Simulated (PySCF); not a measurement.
# TMS-CClF2: NMR shifts at several levels of theory

Aim: compute the NMR shifts of TMS-CClF2 (`C[Si](C)(C)C(F)(F)Cl`) at several levels, and see how far they spread and what each costs.

The runs use PySCF 2.14.0, with density-fitted response routines of our own; the level of theory stands in each step. All values are computed, except where a source is named. Atoms count from 0, in the outputs and in this text.

**The experiment to reproduce.**

From G. Saielli, R. Bini, A. Bagno, Computational 19F NMR. 2. Organic compounds, RSC Adv. 2014, ESI (exp. from Berger-Braun-Kalinowski 1994 and Everett 1995): 19F shift of F5, F6 against CFCl3 (phase not stated) -63 ppm.

How close the calculation comes is told below.

## (1) The molecule as given

17 atoms, charge 0, multiplicity 1; geometry from: GFN2-xTB.

Bonds of the start (Å): C0–Si1 1.90, Si1–C2 1.90, Si1–C3 1.90, Si1–C4 1.97, C4–F5 1.35, C4–F6 1.35, C4–Cl7 1.79, C0–H8 1.09, C0–H9 1.09, C0–H10 1.09, C2–H11 1.09, C2–H12 1.09, C2–H13 1.09, C3–H14 1.09, C3–H15 1.09, C3–H16 1.09.

## (2) Geometry optimisation at PBE0-D3(BJ)/def2-SVP

What the job is given:

```
{"job": {"xc": "PBE0", "basis": "def2-SVP", "d3": "d3bj", "grid": 1, "kind": "geom"}, "charge": 0, "multiplicity": 1}
C      0.018155    -1.029173    -1.651221
Si    -0.002690    -0.162401     0.037035
C     -1.562093    -0.527061     1.060819
C      1.606911    -0.341538     1.026395
C     -0.130598     1.755942    -0.371868
F     -0.194576     2.511761     0.749259
F     -1.252691     2.060005    -1.064244
Cl     1.263794     2.336330    -1.329677
H     -0.882118    -0.809989    -2.218756
H      0.081525    -2.106416    -1.535577
H      0.868132    -0.711759    -2.248396
H     -2.464387    -0.290334     0.503332
H     -1.578878     0.060584     1.974821
H     -1.611936    -1.574464     1.341445
H      1.741942    -1.361621     1.371389
H      2.473031    -0.078806     0.425858
H      1.605491     0.305020     1.899665
```

What it wrote:

```text
step   0  E = -1106.11546517  max force = 0.015996
step   1  E = -1106.11773570  max force = 0.006808
step   2  E = -1106.11815760  max force = 0.001979
step   3  E = -1106.11838440  max force = 0.001882
step   4  E = -1106.11844113  max force = 0.001302
step   5  E = -1106.11849081  max force = 0.000521
step   6  E = -1106.11852033  max force = 0.001146
step   7  E = -1106.11854610  max force = 0.001904
step   8  E = -1106.11857722  max force = 0.001253
step   9  E = -1106.11860780  max force = 0.000239
step  10  E = -1106.11861424  max force = 0.000472
step  11  E = -1106.11862052  max force = 0.000935
step  12  E = -1106.11861363  max force = 0.000997
step  13  E = -1106.11861615  max force = 0.000640
step  14  E = -1106.11862204  max force = 0.000246
optimisation converged
```

Wall time 3.4 min (1 thread, shared host).

Along the way:

```csv
step,energy from step 0 (eV),largest force component (eV/Å)
0,0.0000,0.8225
1,-0.0618,0.3501
2,-0.0733,0.1018
3,-0.0794,0.0968
4,-0.0810,0.0670
5,-0.0823,0.0268
6,-0.0831,0.0589
7,-0.0838,0.0979
8,-0.0847,0.0644
9,-0.0855,0.0123
10,-0.0857,0.0243
11,-0.0859,0.0481
12,-0.0857,0.0513
13,-0.0857,0.0329
14,-0.0859,0.0126
```

Distances of close pairs at the start and the end, largest changes first:

```csv
bond,before (Å),after (Å),change (Å)
Si1–C4,1.966,1.936,-0.029
C0–Si1,1.898,1.870,-0.028
Si1–C2,1.901,1.873,-0.028
Si1–C3,1.898,1.870,-0.027
C3–H14,1.085,1.102,+0.016
C0–H9,1.085,1.101,+0.016
C2–H13,1.085,1.101,+0.016
C0–H8,1.087,1.101,+0.014
```

The next job starts from the end point, and lists it.

```csv
at the end point,value
point group (found at 0.08 Å tolerance),Cs
"rotational constants (GHz, main isotopes)","1.713, 1.099, 1.008"
dipole moment (D),2.70
```

## (3) Shielding tensors: KT2/pcSseg-1

What the job is given:

```
{"job": {"kind": "nmr", "xc": "KT2", "basis": "pcSseg-1", "pop": false}, "charge": 0, "multiplicity": 1}
C     -0.108452    -0.650440    -1.789964
Si     0.008007    -0.119541    -0.000856
C     -1.345078    -0.868733     1.055142
C      1.705946    -0.398307     0.732642
C     -0.309144     1.790153     0.034275
F     -0.273669     2.277204     1.288349
F     -1.515803     2.107410    -0.471339
Cl     0.933245     2.669129    -0.927635
H     -1.092182    -0.392124    -2.211050
H      0.025592    -1.739978    -1.880156
H      0.665629    -0.156566    -2.396194
H     -2.341306    -0.600824     0.671450
H     -1.270399    -0.512145     2.093944
H     -1.266745    -1.967376     1.066251
H      1.953091    -1.471710     0.740281
H      2.475636     0.128176     0.148586
H      1.749665    -0.030943     1.769366
```

Level: GIAO KT2/pcSseg-1 NMR shielding, non-relativistic, gas phase.

What it wrote:

```text
coarse grid: 15344 points
cycle   1  E = -1118.1102690838  dE =  6.561e-01  |g| = 1.054e+00  |ddm| = 3.634e+00
cycle   2  E = -1117.6486931622  dE =  4.616e-01  |g| = 1.906e+00  |ddm| = 1.945e+00
cycle   3  E = -1118.3161872502  dE = -6.675e-01  |g| = 2.151e-01  |ddm| = 1.314e+00
cycle   4  E = -1118.3262837210  dE = -1.010e-02  |g| = 6.307e-02  |ddm| = 2.350e-01
cycle   5  E = -1118.3270940769  dE = -8.104e-04  |g| = 1.826e-02  |ddm| = 6.155e-02
cycle   6  E = -1118.3271809588  dE = -8.688e-05  |g| = 3.530e-03  |ddm| = 2.614e-02
cycle   7  E = -1118.3271833246  dE = -2.366e-06  |g| = 5.030e-04  |ddm| = 3.934e-03
final grid: 140064 points
cycle   8  E = -1118.4444828195  dE = -1.435e-04  |g| = 4.149e-02  |ddm| = 5.224e-02
cycle   9  E = -1118.4439218364  dE =  5.610e-04  |g| = 6.984e-02  |ddm| = 6.510e-02
cycle  10  E = -1118.4447338519  dE = -8.120e-04  |g| = 6.955e-03  |ddm| = 4.451e-02
cycle  11  E = -1118.4447421729  dE = -8.321e-06  |g| = 1.778e-03  |ddm| = 7.388e-03
cycle  12  E = -1118.4447430149  dE = -8.421e-07  |g| = 3.009e-04  |ddm| = 1.948e-03
cycle  13  E = -1118.4447430374  dE = -2.250e-08  |g| = 6.969e-05  |ddm| = 3.849e-04
cycle  14  E = -1118.4447430384  dE = -9.140e-10  |g| = 3.030e-05  |ddm| = 9.912e-05
converged SCF energy = -1118.4447430384

GIAO shielding tensors (ppm)
atom      isotropic    diamagn.    paramagn.     s11        s22        s33       span
  0 C      187.049     254.980     -67.931    182.411    186.016    192.720     10.310
  1 Si     354.501     884.439    -529.938    341.627    359.961    361.915     20.287
  2 C      188.166     254.873     -66.707    184.839    185.826    193.834      8.995
  3 C      186.795     254.978     -68.184    182.415    185.326    192.643     10.228
  4 C       39.640     253.936    -214.296     31.748     39.769     47.402     15.654
  5 F      222.942     475.503    -252.561    135.937    250.177    282.713    146.776
  6 F      223.407     475.449    -252.042    135.651    251.623    282.947    147.295
  7 Cl     613.170    1149.213    -536.043    331.392    506.695   1001.423    670.032
  8 H       30.884      30.471       0.412     26.544     28.635     37.471     10.927
  9 H       31.202      30.427       0.774     26.935     28.297     38.373     11.438
 10 H       30.704      30.294       0.411     26.010     29.406     36.696     10.686
 11 H       30.924      30.640       0.284     26.384     28.836     37.553     11.169
 12 H       30.946      30.677       0.269     26.475     28.795     37.568     11.093
 13 H       31.203      30.447       0.755     26.949     28.420     38.239     11.290
 14 H       31.182      30.430       0.752     26.942     28.291     38.312     11.370
 15 H       30.681      30.309       0.372     25.936     29.469     36.639     10.703
 16 H       30.900      30.515       0.385     26.620     28.572     37.509     10.890
```

Wall time 47 s (1 thread, shared host).

Shifts follow as δ = σ(reference) − σ, with reference shieldings (ppm) from runs at the same level and on the same kind of geometry: 1H TMS 31.18, 13C TMS 183.2, 29Si TMS 361.0, 19F CFCl3 138.6, 35Cl HCl 943. The references are single molecules in the gas phase, so shifts against H2O, NH3, PH3, H3PO4 or CFCl3 are not on the usual liquid scales and can be off by tens of ppm. Atoms listed in one row are averaged.

```csv
atoms,environment,σ (ppm),δ (ppm),measured
C4,fully substituted sp3 carbon bonded to Cl and 2 F and Si,39.6,143.6,–
"C0, C2, C3",methyl carbon bonded to Si,187.3,-4.1,–
"H8, H9, H10, H11, H12 and 4 more",hydrogen on a methyl carbon bonded to Si,30.96,0.22,–
Si1,silicon bonded to 4 C,354.5,6.5,–
"F5, F6",fluorine of a CF2 group,223.2,-84.6,-63.0
Cl7,chlorine bonded to C,613,330,–
```

Measured values: G. Saielli, R. Bini, A. Bagno, Computational 19F NMR. 2. Organic compounds, RSC Adv. 2014, ESI (exp. from Berger-Braun-Kalinowski 1994 and Everett 1995), against CFCl3.

## (4) Shielding tensors: wB97X-D/pcSseg-1

Settings changed since step 3:

```diff
@@ -1,2 +1,2 @@
-{"job": {"kind": "nmr", "xc": "KT2", "basis": "pcSseg-1", "pop": false}, "charge": 0, "multiplicity": 1}
+{"job": {"kind": "nmr", "xc": "wB97X-D", "basis": "pcSseg-1", "pop": false}, "charge": 0, "multiplicity": 1}
 C     -0.108452    -0.650440    -1.789964
```

Level: GIAO wB97X-D/pcSseg-1 NMR shielding, non-relativistic, gas phase.

What it wrote:

```text
coarse grid: 15344 points
cycle   1  E = -1106.8648861439  dE =  8.421e-01  |g| = 8.702e-01  |ddm| = 3.504e+00
cycle   2  E = -1106.8386442396  dE =  2.624e-02  |g| = 1.042e+00  |ddm| = 1.099e+00
cycle   3  E = -1107.0196128853  dE = -1.810e-01  |g| = 5.907e-02  |ddm| = 5.616e-01
cycle   4  E = -1107.0203082871  dE = -6.954e-04  |g| = 3.231e-02  |ddm| = 7.269e-02
cycle   5  E = -1107.0205311277  dE = -2.228e-04  |g| = 5.588e-03  |ddm| = 3.186e-02
cycle   6  E = -1107.0205410106  dE = -9.883e-06  |g| = 1.978e-03  |ddm| = 9.938e-03
final grid: 140064 points
cycle   7  E = -1107.0873726071  dE = -2.248e-04  |g| = 7.717e-03  |ddm| = 3.966e-02
cycle   8  E = -1107.0873767804  dE = -4.173e-06  |g| = 6.780e-03  |ddm| = 9.765e-03
cycle   9  E = -1107.0873827113  dE = -5.931e-06  |g| = 9.457e-04  |ddm| = 3.717e-03
cycle  10  E = -1107.0873828717  dE = -1.604e-07  |g| = 3.925e-04  |ddm| = 1.065e-03
cycle  11  E = -1107.0873829053  dE = -3.355e-08  |g| = 7.626e-05  |ddm| = 4.604e-04
cycle  12  E = -1107.0873829071  dE = -1.842e-09  |g| = 3.318e-05  |ddm| = 1.367e-04
cycle  13  E = -1107.0873829074  dE = -3.051e-10  |g| = 6.252e-06  |ddm| = 5.249e-05
converged SCF energy = -1107.0873829074

GIAO shielding tensors (ppm)
atom      isotropic    diamagn.    paramagn.     s11        s22        s33       span
  0 C      188.837     255.879     -67.042    185.039    187.936    193.538      8.499
  1 Si     342.454     880.923    -538.469    329.041    347.974    350.348     21.307
  2 C      189.616     255.773     -66.158    186.730    187.736    194.381      7.651
  3 C      188.599     255.878     -67.279    185.063    187.371    193.363      8.301
  4 C       42.586     252.837    -210.251     33.636     43.344     50.778     17.142
  5 F      256.799     474.432    -217.633    164.177    283.302    322.917    158.740
  6 F      257.093     474.383    -217.290    163.864    284.414    323.000    159.136
  7 Cl     624.131    1147.347    -523.215    326.241    521.410   1024.744    698.503
  8 H       31.095      30.652       0.444     26.615     28.810     37.861     11.245
  9 H       31.382      30.613       0.769     26.952     28.373     38.822     11.871
 10 H       30.918      30.475       0.443     26.062     29.595     37.098     11.035
 11 H       31.113      30.812       0.301     26.453     28.982     37.905     11.452
 12 H       31.134      30.849       0.285     26.544     28.940     37.919     11.374
 13 H       31.383      30.640       0.743     26.978     28.500     38.670     11.692
 14 H       31.364      30.615       0.749     26.959     28.368     38.765     11.806
 15 H       30.895      30.492       0.403     25.984     29.659     37.041     11.058
 16 H       31.112      30.699       0.414     26.690     28.747     37.900     11.210
```

Wall time 44 s (1 thread, shared host).

This run: δ C4 142.0, C0 -4.5, Si1 10.5, F5 -69.8, H8 0.22 ppm (means over like atoms).

## (5) Shielding tensors: B97-D/pcSseg-1

Settings changed since step 4:

```diff
@@ -1,2 +1,2 @@
-{"job": {"kind": "nmr", "xc": "wB97X-D", "basis": "pcSseg-1", "pop": false}, "charge": 0, "multiplicity": 1}
+{"job": {"kind": "nmr", "xc": "B97-D", "basis": "pcSseg-1", "pop": false}, "charge": 0, "multiplicity": 1}
 C     -0.108452    -0.650440    -1.789964
```

With the program's defaults for keys left out, this is: GIAO B97-D/pcSseg-1 NMR shielding, non-relativistic, gas phase.

What it wrote:

```text
coarse grid: 15344 points
cycle   1  E = -1106.7559727844  dE =  5.979e-01  |g| = 1.022e+00  |ddm| = 3.657e+00
cycle   2  E = -1106.3168353763  dE =  4.391e-01  |g| = 1.838e+00  |ddm| = 1.891e+00
cycle   3  E = -1106.9585145270  dE = -6.417e-01  |g| = 2.129e-01  |ddm| = 1.255e+00
cycle   4  E = -1106.9685461571  dE = -1.003e-02  |g| = 6.003e-02  |ddm| = 2.188e-01
cycle   5  E = -1106.9692530685  dE = -7.069e-04  |g| = 1.831e-02  |ddm| = 5.881e-02
cycle   6  E = -1106.9693396397  dE = -8.657e-05  |g| = 3.267e-03  |ddm| = 2.524e-02
cycle   7  E = -1106.9693416188  dE = -1.979e-06  |g| = 1.064e-03  |ddm| = 4.172e-03
final grid: 140064 points
cycle   8  E = -1106.9928355796  dE = -2.396e-05  |g| = 2.881e-02  |ddm| = 4.346e-02
cycle   9  E = -1106.9925498310  dE =  2.857e-04  |g| = 4.991e-02  |ddm| = 4.606e-02
cycle  10  E = -1106.9929563284  dE = -4.065e-04  |g| = 4.385e-03  |ddm| = 3.109e-02
cycle  11  E = -1106.9929599860  dE = -3.658e-06  |g| = 9.503e-04  |ddm| = 4.415e-03
cycle  12  E = -1106.9929602166  dE = -2.306e-07  |g| = 2.038e-04  |ddm| = 1.033e-03
cycle  13  E = -1106.9929602266  dE = -9.980e-09  |g| = 4.382e-05  |ddm| = 2.474e-04
cycle  14  E = -1106.9929602269  dE = -3.106e-10  |g| = 2.026e-05  |ddm| = 6.222e-05
converged SCF energy = -1106.9929602269

GIAO shielding tensors (ppm)
atom      isotropic    diamagn.    paramagn.     s11        s22        s33       span
  0 C      183.097     254.131     -71.034    179.002    182.267    188.021      9.019
  1 Si     340.072     882.562    -542.490    324.822    346.746    348.649     23.828
  2 C      183.942     253.930     -69.987    180.991    181.824    189.013      8.023
  3 C      182.855     254.134     -71.279    179.038    181.592    187.935      8.896
  4 C       33.389     253.384    -219.995     25.017     33.287     41.862     16.846
  5 F      235.283     474.559    -239.275    150.056    258.157    297.636    147.580
  6 F      235.663     474.504    -238.841    149.733    259.484    297.771    148.038
  7 Cl     597.642    1148.280    -550.638    299.269    485.214   1008.442    709.173
  8 H       31.130      30.711       0.419     26.978     29.009     37.404     10.426
  9 H       31.445      30.651       0.794     27.347     28.656     38.332     10.985
 10 H       30.934      30.511       0.423     26.409     29.760     36.634     10.226
 11 H       31.158      30.854       0.304     26.811     29.193     37.469     10.658
 12 H       31.177      30.889       0.288     26.900     29.149     37.483     10.583
 13 H       31.438      30.654       0.784     27.362     28.764     38.188     10.825
 14 H       31.427      30.655       0.772     27.356     28.651     38.274     10.918
 15 H       30.910      30.526       0.384     26.331     29.822     36.576     10.245
 16 H       31.147      30.760       0.388     27.054     28.945     37.443     10.389
```

It took 45 s on 1 thread, shared host.

This run: δ C4 145.8, C0 -4.1, Si1 7.2, F5 -80.7, H8 0.21 ppm (means over like atoms).

[end of part 1 of 2]
